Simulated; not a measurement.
**Si: F interstitial**

Aim: make a F interstitial in a supercell of 72 atoms of Si, relax it, in the charges +1, 0, -1, and find its formation energy, moment and surroundings.

Computed with an electronic-structure code (DFT PBE, scalar-relativistic, plane waves, PAW, unless a step's input says otherwise).

2 further runs of the same task are left out: 2 set aside as unsound or not needed.

## (1) The structure to begin with

Symmetry: P6_3/mmc, No. 194, hexagonal system. Conventional cell: a = 3.851 Å, b = 3.851 Å, c = 6.365 Å, α = 90.00°, β = 90.00°, γ = 120.00°. Around Si (site symmetry 3m) lie 4 Si at 2.36 to 2.38 Å.

Structure file:

```xyz
4
Lattice="3.8513 0.0000 0.0000 -1.9256 3.3353 0.0000 0.0000 0.0000 6.3650" Properties=species:S:1:pos:R:3 pbc="T T T"
Si    0.0000    2.2235    0.4006
Si    1.9256    1.1118    3.5831
Si    0.0000    2.2235    2.7820
Si    1.9256    1.1118    5.9645
```

It goes back to an entry of the Materials Project, which need not be the stable form.

It is the result of an earlier relaxation at this level (volume 20.44 Å³/atom; gap on the mesh: 0.45 eV).

The host's static dielectric tensor, from an earlier linear-response run, has a mean of 12.98.

## (2) The perfect supercell

input.yaml

```yaml
crystal:
  lattice:
    - [5.7769209523, -10.0059206006, 0.0]
    - [-11.5538419045, -1.0e-10, 0.0]
    - [0.0, 0.0, -12.7300454549]
  atoms:
    - { symbol: Si, position: [0.4444444444, 0.5555555556, 0.4685345299] }
    - { symbol: Si, position: [0.4444444444, 0.5555555556, 0.9685345299] }
    - { symbol: Si, position: [0.1111111111, 0.5555555556, 0.4685345299] }
    - { symbol: Si, position: [0.1111111111, 0.5555555556, 0.9685345299] }
    - { symbol: Si, position: [0.7777777778, 0.5555555556, 0.4685345299] }
    - { symbol: Si, position: [0.7777777778, 0.5555555556, 0.9685345299] }
    - { symbol: Si, position: [0.4444444444, 0.2222222222, 0.4685345299] }
    - { symbol: Si, position: [0.4444444444, 0.2222222222, 0.9685345299] }
    - { symbol: Si, position: [0.1111111111, 0.2222222222, 0.4685345299] }
    - { symbol: Si, position: [0.1111111111, 0.2222222222, 0.9685345299] }
    - { symbol: Si, position: [0.7777777778, 0.2222222222, 0.4685345299] }
    - { symbol: Si, position: [0.7777777778, 0.2222222222, 0.9685345299] }
    - { symbol: Si, position: [0.4444444444, 0.8888888889, 0.4685345299] }
    - { symbol: Si, position: [0.4444444444, 0.8888888889, 0.9685345299] }
    - { symbol: Si, position: [0.1111111111, 0.8888888889, 0.4685345299] }
    - { symbol: Si, position: [0.1111111111, 0.8888888889, 0.9685345299] }
    - { symbol: Si, position: [0.7777777778, 0.8888888889, 0.4685345299] }
    - { symbol: Si, position: [0.7777777778, 0.8888888889, 0.9685345299] }
    - { symbol: Si, position: [0.5555555556, 0.4444444444, 0.2185345299] }
    - { symbol: Si, position: [0.5555555556, 0.4444444444, 0.7185345299] }
    - { symbol: Si, position: [0.2222222222, 0.4444444444, 0.2185345299] }
    - { symbol: Si, position: [0.2222222222, 0.4444444444, 0.7185345299] }
    - { symbol: Si, position: [0.8888888889, 0.4444444444, 0.2185345299] }
    - { symbol: Si, position: [0.8888888889, 0.4444444444, 0.7185345299] }
    - { symbol: Si, position: [0.5555555556, 0.1111111111, 0.2185345299] }
    - { symbol: Si, position: [0.5555555556, 0.1111111111, 0.7185345299] }
    - { symbol: Si, position: [0.2222222222, 0.1111111111, 0.2185345299] }
    - { symbol: Si, position: [0.2222222222, 0.1111111111, 0.7185345299] }
    - { symbol: Si, position: [0.8888888889, 0.1111111111, 0.2185345299] }
    - { symbol: Si, position: [0.8888888889, 0.1111111111, 0.7185345299] }
    - { symbol: Si, position: [0.5555555556, 0.7777777778, 0.2185345299] }
    - { symbol: Si, position: [0.5555555556, 0.7777777778, 0.7185345299] }
    - { symbol: Si, position: [0.2222222222, 0.7777777778, 0.2185345299] }
    - { symbol: Si, position: [0.2222222222, 0.7777777778, 0.7185345299] }
    - { symbol: Si, position: [0.8888888889, 0.7777777778, 0.2185345299] }
    - { symbol: Si, position: [0.8888888889, 0.7777777778, 0.7185345299] }
    - { symbol: Si, position: [0.4444444444, 0.5555555556, 0.2814654701] }
    - { symbol: Si, position: [0.4444444444, 0.5555555556, 0.7814654701] }
    - { symbol: Si, position: [0.1111111111, 0.5555555556, 0.2814654701] }
    - { symbol: Si, position: [0.1111111111, 0.5555555556, 0.7814654701] }
    - { symbol: Si, position: [0.7777777778, 0.5555555556, 0.2814654701] }
    - { symbol: Si, position: [0.7777777778, 0.5555555556, 0.7814654701] }
    - { symbol: Si, position: [0.4444444444, 0.2222222222, 0.2814654701] }
    - { symbol: Si, position: [0.4444444444, 0.2222222222, 0.7814654701] }
    - { symbol: Si, position: [0.1111111111, 0.2222222222, 0.2814654701] }
    - { symbol: Si, position: [0.1111111111, 0.2222222222, 0.7814654701] }
    - { symbol: Si, position: [0.7777777778, 0.2222222222, 0.2814654701] }
    - { symbol: Si, position: [0.7777777778, 0.2222222222, 0.7814654701] }
    - { symbol: Si, position: [0.4444444444, 0.8888888889, 0.2814654701] }
    - { symbol: Si, position: [0.4444444444, 0.8888888889, 0.7814654701] }
    - { symbol: Si, position: [0.1111111111, 0.8888888889, 0.2814654701] }
    - { symbol: Si, position: [0.1111111111, 0.8888888889, 0.7814654701] }
    - { symbol: Si, position: [0.7777777778, 0.8888888889, 0.2814654701] }
    - { symbol: Si, position: [0.7777777778, 0.8888888889, 0.7814654701] }
    - { symbol: Si, position: [0.5555555556, 0.4444444444, 0.0314654701] }
    - { symbol: Si, position: [0.5555555556, 0.4444444444, 0.5314654701] }
    - { symbol: Si, position: [0.2222222222, 0.4444444444, 0.0314654701] }
    - { symbol: Si, position: [0.2222222222, 0.4444444444, 0.5314654701] }
    - { symbol: Si, position: [0.8888888889, 0.4444444444, 0.0314654701] }
    - { symbol: Si, position: [0.8888888889, 0.4444444444, 0.5314654701] }
    - { symbol: Si, position: [0.5555555556, 0.1111111111, 0.0314654701] }
    - { symbol: Si, position: [0.5555555556, 0.1111111111, 0.5314654701] }
    - { symbol: Si, position: [0.2222222222, 0.1111111111, 0.0314654701] }
    - { symbol: Si, position: [0.2222222222, 0.1111111111, 0.5314654701] }
    - { symbol: Si, position: [0.8888888889, 0.1111111111, 0.0314654701] }
    - { symbol: Si, position: [0.8888888889, 0.1111111111, 0.5314654701] }
    - { symbol: Si, position: [0.5555555556, 0.7777777778, 0.0314654701] }
    - { symbol: Si, position: [0.5555555556, 0.7777777778, 0.5314654701] }
    - { symbol: Si, position: [0.2222222222, 0.7777777778, 0.0314654701] }
    - { symbol: Si, position: [0.2222222222, 0.7777777778, 0.5314654701] }
    - { symbol: Si, position: [0.8888888889, 0.7777777778, 0.0314654701] }
    - { symbol: Si, position: [0.8888888889, 0.7777777778, 0.5314654701] }
basis:
  ecutwfc: 420
  xc_grid: 2
kpoints:
  mp_grid: { grid: [1, 1, 1], shift: [0.0, 0.0, 0.0] }
hamiltonian:
  xc: pbe
scf:
  occupations: { method: gaussian, width: 0.02 }
output:
  forces: true
  stress: true
  eigenvalues: true
```

Launch:

```sh
$ dft run input.yaml --threads 4 --pin off --max-ram 8192MiB --backend cpu --events-out ev --progress --plain --runs-dir out
```

Log, shortened:

```text
Warning: RAYON_NUM_THREADS=4 ignored (pool sized by the plan → 4); use --threads N
[...]
Pseudopotentials: kind: paw
Pseudopotential: Si, paw, valence charge 4, recommended cutoff 420 eV (normal), Si.paw
Functional definition: PBE
[...]
Crystal: 72 atoms, lattice volume = 1471.680 Å³
Basis set: ecut = 420 eV, 28873 PW (Γ), exchange–correlation on 160×160×180 points (8 copies of the dense FFT grid, shifted against one another)
Bands: 216, of which v1, the nominal top of the filled ones, is band 144 counted from 1 (143 counted from 0)
Symmetry: 432 space group operations
Space group: P63/mmc (ITA 194), of the structure as read, at distance tolerance 1.1e-4 Å
k-points: 1
[...]
Free energy (F): -45766.367478 eV
[...]
E sigma→0 (E₀):  -45766.367478 eV
Fermi energy:    6.683880 eV
[...]
--- Forces (eV/Å), atoms counted from 1 ---
  atom   1  Si    -0.00000000    -0.00000000    -0.10034125
  atom   2  Si     0.00000000     0.00000000    -0.10034125
  atom   3  Si     0.00000000    -0.00000000    -0.10034125
  atom   4  Si     0.00000000    -0.00000000    -0.10034125
  atom   5  Si    -0.00000000    -0.00000000    -0.10034125
  atom   6  Si     0.00000000    -0.00000000    -0.10034125
  atom   7  Si    -0.00000000    -0.00000000    -0.10034125
  atom   8  Si     0.00000000    -0.00000000    -0.10034125
[...]
--- Stress (GPa, compression-positive) ---
        2.080232       0.000000      -0.000000
        0.000000       2.080232       0.000000
        0.000000       0.000000      -0.844734
  P = ⅓ Tr σ = 1.1052 GPa (11.052 kbar)
--- Band table (eV) ---
[...]
```

Wall time 6.6 s (4 threads of Arm Neoverse V1, shared host); peak memory 1.3 GiB.

The supercell's rows, in vectors of the relaxed cell: 0 -3 0; -3 0 0; 0 0 -2.

## (3) The defect cell

The extra atom is put at (0.000, 0.000, 0.875) of the supercell, the middle of a void of radius 2.52 Å. The other atoms start on their ideal sites. Its neighbours are 6 Si at 2.52 Å.

## (4) Charge state 0

Changes to input.yaml since step 2:

```diff
@@ -15,3 +15,3 @@
     - { symbol: Si, position: [0.1111111111, 0.2222222222, 0.4685345299] }
-    - { symbol: Si, position: [0.1111111111, 0.2222222222, 0.9685345299] }
+    - { symbol: Si, position: [0.1111111111, 0.2222222222, 0.9685345299], spin: 0.077 }
     - { symbol: Si, position: [0.7777777778, 0.2222222222, 0.4685345299] }
@@ -21,5 +21,5 @@
     - { symbol: Si, position: [0.1111111111, 0.8888888889, 0.4685345299] }
-    - { symbol: Si, position: [0.1111111111, 0.8888888889, 0.9685345299] }
+    - { symbol: Si, position: [0.1111111111, 0.8888888889, 0.9685345299], spin: 0.077 }
     - { symbol: Si, position: [0.7777777778, 0.8888888889, 0.4685345299] }
-    - { symbol: Si, position: [0.7777777778, 0.8888888889, 0.9685345299] }
+    - { symbol: Si, position: [0.7777777778, 0.8888888889, 0.9685345299], spin: 0.077 }
     - { symbol: Si, position: [0.5555555556, 0.4444444444, 0.2185345299] }
@@ -33,5 +33,5 @@
     - { symbol: Si, position: [0.2222222222, 0.1111111111, 0.2185345299] }
-    - { symbol: Si, position: [0.2222222222, 0.1111111111, 0.7185345299] }
+    - { symbol: Si, position: [0.2222222222, 0.1111111111, 0.7185345299], spin: 0.077 }
     - { symbol: Si, position: [0.8888888889, 0.1111111111, 0.2185345299] }
-    - { symbol: Si, position: [0.8888888889, 0.1111111111, 0.7185345299] }
+    - { symbol: Si, position: [0.8888888889, 0.1111111111, 0.7185345299], spin: 0.077 }
     - { symbol: Si, position: [0.5555555556, 0.7777777778, 0.2185345299] }
@@ -41,3 +41,3 @@
     - { symbol: Si, position: [0.8888888889, 0.7777777778, 0.2185345299] }
-    - { symbol: Si, position: [0.8888888889, 0.7777777778, 0.7185345299] }
+    - { symbol: Si, position: [0.8888888889, 0.7777777778, 0.7185345299], spin: 0.077 }
     - { symbol: Si, position: [0.4444444444, 0.5555555556, 0.2814654701] }
@@ -51,3 +51,3 @@
     - { symbol: Si, position: [0.1111111111, 0.2222222222, 0.2814654701] }
-    - { symbol: Si, position: [0.1111111111, 0.2222222222, 0.7814654701] }
+    - { symbol: Si, position: [0.1111111111, 0.2222222222, 0.7814654701], spin: 0.077 }
     - { symbol: Si, position: [0.7777777778, 0.2222222222, 0.2814654701] }
@@ -57,5 +57,5 @@
     - { symbol: Si, position: [0.1111111111, 0.8888888889, 0.2814654701] }
-    - { symbol: Si, position: [0.1111111111, 0.8888888889, 0.7814654701] }
+    - { symbol: Si, position: [0.1111111111, 0.8888888889, 0.7814654701], spin: 0.077 }
     - { symbol: Si, position: [0.7777777778, 0.8888888889, 0.2814654701] }
-    - { symbol: Si, position: [0.7777777778, 0.8888888889, 0.7814654701] }
+    - { symbol: Si, position: [0.7777777778, 0.8888888889, 0.7814654701], spin: 0.077 }
     - { symbol: Si, position: [0.5555555556, 0.4444444444, 0.0314654701] }
@@ -68,5 +68,5 @@
     - { symbol: Si, position: [0.5555555556, 0.1111111111, 0.5314654701] }
-    - { symbol: Si, position: [0.2222222222, 0.1111111111, 0.0314654701] }
+    - { symbol: Si, position: [0.2222222222, 0.1111111111, 0.0314654701], spin: 0.077 }
     - { symbol: Si, position: [0.2222222222, 0.1111111111, 0.5314654701] }
-    - { symbol: Si, position: [0.8888888889, 0.1111111111, 0.0314654701] }
+    - { symbol: Si, position: [0.8888888889, 0.1111111111, 0.0314654701], spin: 0.077 }
     - { symbol: Si, position: [0.8888888889, 0.1111111111, 0.5314654701] }
@@ -76,4 +76,15 @@
     - { symbol: Si, position: [0.2222222222, 0.7777777778, 0.5314654701] }
-    - { symbol: Si, position: [0.8888888889, 0.7777777778, 0.0314654701] }
+    - { symbol: Si, position: [0.8888888889, 0.7777777778, 0.0314654701], spin: 0.077 }
     - { symbol: Si, position: [0.8888888889, 0.7777777778, 0.5314654701] }
+    - { symbol: F, position: [0.0, 0.0, 0.875], spin: 0.077 }
+  host:
+    lattice:
+      - [3.8512806348, 0.0, 0.0]
+      - [-1.9256403174, 3.3353068669, 0.0]
+      - [0.0, 0.0, 6.3650227274]
+    atoms:
+      - { symbol: Si, position: [0.3333333333, 0.6666666667, 0.0629309403] }
+      - { symbol: Si, position: [0.6666666667, 0.3333333333, 0.5629309403] }
+      - { symbol: Si, position: [0.3333333333, 0.6666666667, 0.4370690597] }
+      - { symbol: Si, position: [0.6666666667, 0.3333333333, 0.9370690597] }
 basis:
@@ -89,3 +100,13 @@
   forces: true
-  stress: true
+  stress: false
   eigenvalues: true
+  populations: true
+  charged_corrections:
+    defect_position: [0.0, 0.0, 0.875]
+    epsilon: [[12.6179, 0.0, 0.0], [0.0, 12.6179, 0.0], [0.0, 0.0, 13.7065]]
+magnetization:
+  spin_polarized: true
+relax:
+  adjacent_minimum: "off"
+  f_tol: 0.025
+  max_steps: 45
```

Launch:

```sh
$ dft run input.yaml --threads 4 --pin off --max-ram 8192MiB --backend cpu --events-out ev --progress --plain --runs-dir out
```

Log, shortened:

```text
Warning: RAYON_NUM_THREADS=4 ignored (pool sized by the plan → 4); use --threads N
[...]
[... 2 set-up lines as earlier in the session ...]
Pseudopotential: F, paw, valence charge 7, recommended cutoff 420 eV (normal), F.paw
[... 1 set-up line as earlier in the session ...]
[...]
Crystal: 73 atoms, lattice volume = 1471.680 Å³
[...]
Starting moments: Σ|m| = 1.001 μB on 13 of 73 sites; this step starts from the density that it was given
[...]
spin=Collinear: Resta preconditioning applied to the charge; magnetization (m = ρ↑ − ρ↓) channel mixes plain (no charge-response kernel on spin).
[...]
SCF iter   4: F=—  HF=-46574.208553 eV  |F-HF|=—  |Δ(HF+E_count)|=   3.45e-4  Δρ=1.38e-5 (↑1.38e-5 ↓1.38e-5)  dr2=1.20e-5  dr2_m=3.81e-8  M=0.935 μB ∫|m|=0.995 μB  β_m=0.61  ethr=1.30e-7  ⟨swp⟩=2.0  Hψ=604  notcnv=0  defer=130
```

## (5) The log goes on: F interstitial, charge +0, atoms relaxed at the host's cell

The log, continued, shortened:

```text
SCF iter   5: F=—  HF=-46574.208555 eV  |F-HF|=—  |Δ(HF+E_count)|=   1.65e-6  Δρ=4.17e-6 (↑4.14e-6 ↓4.17e-6)  dr2=1.26e-6  dr2_m=7.50e-9  M=0.935 μB ∫|m|=0.996 μB  β_m=0.81  ethr=4.06e-9  ⟨swp⟩=2.0  Hψ=584  notcnv=0  defer=130
[...]
relax step   2: F+E_penalty+E_count = -46574.20855531 eV  Δ(F+E_penalty+E_count) = -1.022e-2 eV  max|allowed force component| = 3.355e-2 eV/Å  Δτ_max = 0.0108 Å  (6 SCF iters, dr2 threshold 1.09e-6 eV, accepted)
[...]
  atom   1  Si     0.00028011    -0.00016172    -0.00032663
  atom   2  Si    -0.00094183     0.00054377    -0.00245709
  atom   3  Si    -0.00000000     0.00032344    -0.00032663
  atom   4  Si     0.00000000    -0.00108753    -0.00245709
  atom   5  Si     0.00013713     0.00007917    -0.00063993
  atom   6  Si     0.00032416     0.00018715    -0.00292920
  atom   7  Si     0.00000000    -0.00015835    -0.00063993
  atom   8  Si     0.00000000    -0.00037430    -0.00292920
[...]
--- Band table (eV) ---
```

## (6) The output, continued: F interstitial, charge +0, atoms relaxed at the host's cell

Output, continued, shortened:

```text
[...]
--- Relaxed structure (3 steps of the walk, 3 accepted, 0 SCFs on fresh bases) ---
  F+E_penalty+E_count = -46574.20914559 eV   max|allowed force component| = 2.929e-3 eV/Å
  atoms:
    - { symbol: Si, position: [0.44450639066416614, 0.5554936093358339, 0.46826744632855094] }
    - { symbol: Si, position: [0.44397263357858896, 0.5560273664214112, 0.9688269301843496] }
[...]
    60     Si      3.9587     0.0130
    61     Si      3.9592     0.0106
    62     Si      3.9366     0.0144
    63     Si      3.9611     0.0108
    64     Si      3.9366     0.0144
    65     Si      3.9611     0.0108
    66     Si      3.9912     0.0147
    67     Si      3.9591     0.0113
    68     Si      3.9912     0.0147
    69     Si      3.9591     0.0113
    70     Si      3.9366     0.0144
    71     Si      3.9611     0.0108
    72      F      7.5565    -0.0004
  spilling = 0.009561 (of n_electrons = 295.000000)
```

It took 61 s on 4 threads of Arm Neoverse V1, shared host; peak memory 2.1 GiB.

The steps of the relaxation:

| step | energy from step 1 (eV/cell) | largest force component (eV/Å) |
| --- | --- | --- |
| 1 | 0.0000 | 0.1323 |
| 2 | -0.0102 | 0.0335 |
| 3 | -0.0108 | 0.0029 |

Step 1 is the start.

The largest move, 0.01 Å, is shared by several atoms, Si2 among them.

The cell's moment is 0.94 μB; within the atoms' spheres the largest parts sit on no single atom.

(Continued in part 2 of 2.)
